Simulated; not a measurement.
**Ag3Sb (P-6m2): point defect (vacancy) in a supercell from a Python script**

Aim: a point defect (vacancy) in a supercell, for Ag3Sb (P-6m2), run from a script.

All numbers are computed with an electronic-structure code, driven from Python. Level of theory: DFT r2SCAN, plane waves, PAW.

### 1 The structure

It takes space group P-6m2 (No. 187, hexagonal). Conventional cell: a = 3.143 Å, b = 3.143 Å, c = 9.616 Å, α = 90.00°, β = 90.00°, γ = 120.00°. Around Ag (site symmetry -6m2) lie 12 Ag at 2.90 to 3.14 Å. Around Ag (site symmetry 3m) lie 9 Ag at 2.90 to 3.14 Å and 3 Sb at 3.12 Å. Sb (site symmetry -6m2) has 6 Ag at 3.12 Å and 6 Sb at 3.14 Å as nearest neighbours.

No structure file is read: the coordinates are typed or built in the script.

### 2 Script

The input, run_defect.py:

```python
"""A vacancy in a supercell of Ag3Sb, against the perfect cell."""

import warnings

import dft as az
import numpy as np
from pymatgen.core import Lattice, Structure
from pymatgen.io.ase import AseAtomsAdaptor


def main() -> None:
    warnings.simplefilter("ignore", az.DeckWarning)

    pmg_structure = Structure(
        Lattice([[3.143192, 0.0, 0.0], [-1.571596, 2.722084, 0.0], [0.0, 0.0, 9.615561]]),
        ["Ag", "Ag", "Ag", "Sb"],
        [
            [0.0, 0.0, 0.5],
            [1 / 3, 2 / 3, 0.264478],
            [1 / 3, 2 / 3, 0.735522],
            [0.0, 0.0, 0.0],
        ],
    )
    xtal = az.Crystal.from_ase(AseAtomsAdaptor.get_atoms(pmg_structure))
    host = xtal.supercell(2, 2, 1)
    defective = host.vacancy("Ag", at=[1 / 3, 2 / 3, 0.735522])

    def prepare(structure):
        return (
            structure.calculation()
            .basis(21 * az.Ha)
            .kpoints(mesh=(3, 3, 2))
            .functional("r2scan")
            .occupations("Fermi-Dirac", width=0.05)
            .band_table()
        )


    perfect = prepare(host).run(threads=1, pin="off").report
    calculation = prepare(defective).forces()
    done = calculation.run(threads=1, pin="off")
    rep = done.report

    n_host, n_defect = len(perfect["lattice"]["sites"]), len(rep["lattice"]["sites"])
    print(f"perfect cell: {n_host} atoms, F = {perfect['free_energy_ev']:.4f} eV")
    print(f"defect cell:  {n_defect} atoms, F = {rep['free_energy_ev']:.4f} eV")
    # chemical potentials are still to be added to this difference
    print(f"difference {rep['free_energy_ev'] - perfect['free_energy_ev']:.4f} eV (no chemical potentials)")


    for site in done.lattice.sites:
        print(f"{site.symbol:2s}", " ".join(f"{v:8.4f}" for v in site.position_ang))


if __name__ == "__main__":
    main()
```

### 3 The input behind the calls

The package turns the script's settings into the engine's input (first run):

```yaml
crystal:
  lattice:
    - [3.143192, 0.0, 0.0]
    - [-1.571596, 2.722084, 0.0]
    - [0.0, 0.0, 9.615561]
  atoms:
    - { symbol: Ag, position: [0.0, 0.0, 0.5] }
    - { symbol: Ag, position: [0.3333333333333333, 0.6666666666666666, 0.264478] }
    - { symbol: Ag, position: [0.3333333333333333, 0.6666666666666666, 0.735522] }
    - { symbol: Sb, position: [0.0, 0.0, 0.0] }
  supercell: [2, 2, 1]
basis:
  ecutwfc: 571.4391111657479
kpoints:
  mp_grid:
    grid: [3, 3, 2]
hamiltonian:
  xc: r2scan
scf:
  occupations:
    method: fermi_dirac
    width: 0.05
output:
  eigenvalues: true
```

### 4 Running it

Command:

```console
> python run_defect.py
```

What it wrote:

```text
perfect cell: 16 atoms, F = -117240.4836 eV
defect cell:  15 atoms, F = -109635.7534 eV
difference 7604.7302 eV (no chemical potentials)
Ag   0.0000   0.0000   4.8078
Ag   0.0000   1.8147   2.5431
Sb   0.0000   0.0000   0.0000
Ag  -1.5716   2.7221   4.8078
Ag  -1.5716   4.5368   2.5431
Ag  -1.5716   4.5368   7.0725
Sb  -1.5716   2.7221   0.0000
Ag   3.1432   0.0000   4.8078
Ag   3.1432   1.8147   2.5431
Ag   3.1432   1.8147   7.0725
Sb   3.1432   0.0000   0.0000
Ag   1.5716   2.7221   4.8078
Ag   1.5716   4.5368   2.5431
Ag   1.5716   4.5368   7.0725
Sb   1.5716   2.7221   0.0000
```

Wall time 3.1 min (1 thread of Arm Neoverse V1, shared host); peak memory 1.6 GiB.

### 5 Inputs of later runs

The engine's inputs for the other runs:

Run 2, against run 1:

```diff
@@ -11,0 +12,2 @@
+  defects:
+    - { vacancy: 2 }
@@ -23,0 +26 @@
+  forces: true
```

### 6 What the script built

Run 2 starts from these 15 atoms:

```xyz
15
Lattice="6.286 0.000 0.000 -3.143 5.444 0.000 0.000 0.000 9.616" Properties=species:S:1:pos:R:3 pbc="T T T"
Ag    0.000    0.000    4.808
Ag    0.000    1.815    2.543
Sb    0.000    0.000    0.000
Ag   -1.572    2.722    4.808
Ag   -1.572    4.537    2.543
Ag   -1.572    4.537    7.072
Sb   -1.572    2.722    0.000
Ag    3.143    0.000    4.808
Ag    3.143    1.815    2.543
Ag    3.143    1.815    7.072
Sb    3.143    0.000    0.000
Ag    1.572    2.722    4.808
Ag    1.572    4.537    2.543
Ag    1.572    4.537    7.072
Sb    1.572    2.722    0.000
```

Lines on the test bed's own set-up are left out of the output.

### 7 What each run gave

One row for each of the 2 runs:

```csv
run,system,space group,energy (eV/atom),SCF cycles,CPU time (s)
1,Ag3Sb (16 atoms),P-6m2,-7327.5302,8,76
2,Ag11Sb4 (15 atoms),P3m1,-7309.0502,12,110
```

Energies are free energies F = E - TS of the smeared occupations. Totals carry meaning only in balanced differences at one level of theory.

### 8 What came out

```
                 quantity                          value
            runs compared                              2
perfect cell (as printed)  16 atoms, F = -117240.4836 eV
 defect cell (as printed)  15 atoms, F = -109635.7534 eV
```

In words: A formation energy would need chemical potentials for the atoms added or removed, which the two totals don't give. The cell is small, so the defect feels its images. Notes:
- For a metal this k-point mesh is coarse: on a finer one energies can move by several to tens of meV an atom and pressures by half a GPa or more, differences at one mesh by less.
- The difference holds no chemical potentials.
- Errors of mesh and smearing per atom add up over the supercell, so the energy can be off by tenths of an eV.
- The structure comes from a database of computed cells and needn't be a stable or known phase.
- The supercell is small, so the defect meets its images and the energies aren't those of an isolated defect; a partly filled defect level may also lower its energy by spin or distortion. For a charged cell the difference holds no correction, alignment or term for the electrons' reservoir.
